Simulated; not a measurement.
**AsH₂ (doublet): inputs that go wrong at angle H2–As1–H3 = 103.0°**

3 inputs are run for AsH₂ (doublet) as typed; the log has to tell whether the result can be used and what must change.

Program: an electronic-structure code, Gaussian basis. Level of theory: the settings change from run to run. These are calculated values, not measurements.

11 further runs of the same task are left out: 7 that didn't finish, 4 set aside as unsound or not needed.

### Step 1. The geometry

The geometry derives from a PBE0/def2-TZVP stationary point (not a proven minimum). One angle is set to the value named; bond lengths are kept. No spin-orbit coupling is included. The filled d shell of As may be among the frozen orbitals whatever the setting's name suggests; the logs give the count.

3 atoms, charge 0, spin multiplicity 2.

Atoms are counted from 1 here; the program's logs count them from 0.

Bond lengths: As1–H2 1.526 Å, As1–H3 1.526 Å. Angles: H2–As1–H3 103.0°.

### Step 2. Try 1

in.yaml reads:

```yaml
crystal:
  periodic: [false, false, false]
  atoms:
    - {symbol: As, position_ang: [0.000000, -0.024896, 0.000000]}
    - {symbol: H, position_ang: [0.000000, 0.925266, -1.194505]}
    - {symbol: H, position_ang: [0.000000, 0.925255, 1.194514]}
basis:
  gaussian: {orbitals: def2-mTZVP}
magnetization: {spin_polarized: false, initial_magnetization: 1}
correlation: {method: sc_nevpt2, electrons: valence, active_space: {window: {electrons: 11, orbitals: 6}, states: [{multiplicity: 2, weights: [0.5, 1, 0.5, 1]}]}}
output: {forces: true}
```

Launch:

```bash
> dft run in.yaml --threads 1 --pin off --events-out ev --progress --plain --max-ram 2393MiB
```

Output:

```text
Functional definition: HF
  name "HF"
  cite "Fock, Z. Phys. 61, 126 (1930) doi:10.1007/BF01340294"
  parent pbe
  exchange = exact_x
  correlation = 0
617 factors; integrals over basis functions are off by at most 1.2e-7 eV
mean field evaluation 1: about -60826.0041 eV, gradient 7.4e0 eV
mean field evaluation 2: about -60826.0041 eV, gradient 7.4e0 eV
mean field evaluation 4: about -60826.3260 eV, gradient 8.7e-1 eV
mean field evaluation 8: about -60826.3274 eV, gradient 6.5e-6 eV
mean field -60826.32743153 eV, -2235.3263035432 hartree, gradient 7.0e-6 eV, S^2 0.750000; 0 other end points of the search recorded, 0 dependent functions left out
reference -60826.32743153 eV, -2235.3263035432 hartree; 18, 17 occupied and 24, 25 virtual orbitals, 617 factors
state -60826.27660791 eV, -2235.3244358095 hartree
state -60823.46337952 eV, -2235.2210515733 hartree
state -60819.90777813 eV, -2235.0903856321 hartree
state -60812.93969780 eV, -2234.8343134030 hartree
state -60826.27660791 eV, -2235.3244358095 hartree; corrected -60831.30552516 eV, -2235.5092451099 hartree
state -60823.46337952 eV, -2235.2210515733 hartree; corrected -60828.71487172 eV, -2235.4140403518 hartree
state -60819.90777813 eV, -2235.0903856321 hartree; corrected -60825.59304524 eV, -2235.2993153449 hartree
state -60812.93969780 eV, -2234.8343134030 hartree; corrected -60819.63480792 eV, -2235.0803541621 hartree
WARN: 2 active orbitals are nearly empty or full. The corrections depend on them more than the energy does, and are more stable in an active space without them
the calculation of the forces begins
Error: an active orbital is full or empty, and SC-NEVPT2 has no forces then: leave it out of the active space
```

It took 4 s on 1 thread of Intel Xeon at 2.50GHz, shared host.

Diagnosis: The run stopped with an error. It says: «an active orbital is full or empty, and SC-NEVPT2 has no forces then: leave it out of the active space». Cure: drop the forces, or choose an active space whose orbitals are all partly filled.

### Step 3. Try 2

in.yaml reads:

```yaml
crystal:
  periodic: [false, false, false]
  atoms:
    - {symbol: As, position_ang: [0.000000, -0.024896, 0.000000]}
    - {symbol: H, position_ang: [0.000000, 0.925266, -1.194505]}
    - {symbol: H, position_ang: [0.000000, 0.925255, 1.194514]}
basis:
  gaussian: {orbitals: STO-3G}
magnetization: {spin_polarized: false, initial_magnetization: 1}
correlation: {active_space: {ras: {orbitals: [3, 1, 2], electrons: 8, max_holes: 2, max_particles: 2}, fixed_orbitals: true}}
```

The command is unchanged.

Output:

```text
Functional definition: HF
  name "HF"
  cite "Fock, Z. Phys. 61, 126 (1930) doi:10.1007/BF01340294"
  parent pbe
  exchange = exact_x
  correlation = 0
200 factors; integrals over basis functions are off by at most 7.3e-6 eV
mean field evaluation 1: about -60148.0295 eV, gradient 4.3e0 eV
mean field evaluation 2: about -60148.0295 eV, gradient 4.3e0 eV
mean field evaluation 4: about -60148.1152 eV, gradient 1.2e-1 eV
mean field evaluation 8: about -60148.1153 eV, gradient 3.5e-6 eV
mean field -60148.11528128 eV, -2210.4024667302 hartree, gradient 3.5e-6 eV, S^2 0.750000; 0 other end points of the search recorded, 0 dependent functions left out
reference -60148.11528128 eV, -2210.4024667302 hartree; 18, 17 occupied and 2, 3 virtual orbitals, 200 factors
Error: 8 electrons in 6 orbitals form no window around the highest filled level of the reference
```

Wall time 0.22 s (1 thread of Intel Xeon at 2.50GHz, shared host).

Diagnosis: The run stopped with an error. The electron count of the restricted space is wrong. Fix: count the correlated electrons again.

### Step 4. Try 3

in.yaml reads:

```yaml
crystal:
  periodic: [false, false, false]
  atoms:
    - {symbol: As, position_ang: [0.000000, -0.024896, 0.000000]}
    - {symbol: H, position_ang: [0.000000, 0.925266, -1.194505]}
    - {symbol: H, position_ang: [0.000000, 0.925255, 1.194514]}
basis:
  gaussian: {orbitals: aug-cc-pVDZ}
magnetization: {spin_polarized: false, initial_magnetization: 1}
hamiltonian: {xc: pbe0}
correlation: {method: sc_nevpt2, electrons: valence, active_space: {window: {electrons: 3, orbitals: 3}}}
```

Same command.

Output:

```text
Error: invalid value for `correlation.active_space`: it starts from restricted Hartree–Fock orbitals; set hamiltonian.xc: hf without magnetization.spin_polarized
```

Wall time 0.03 s (1 thread of Intel Xeon at 2.50GHz, shared host).

**Diagnosis.** The run was refused. An active space is asked on a functional's orbitals. To mend it, start from Hartree-Fock.

### Step 5. Summary

```csv
try,level,ended,cause,time
1,"NEVPT2(11,6)/def2-mTZVP",stopped by an error,"an active orbital is full or empty, and SC-NEVPT2 has no forces then: leave it out of the active space",4 s
2,CISD/STO-3G,stopped by an error,the electron count of the restricted space is wrong,0.22 s
3,"NEVPT2(3,3)/aug-cc-pVDZ",refused,an active space is asked on a functional's orbitals,0.03 s
```

2 stopped by an error, 1 refused.
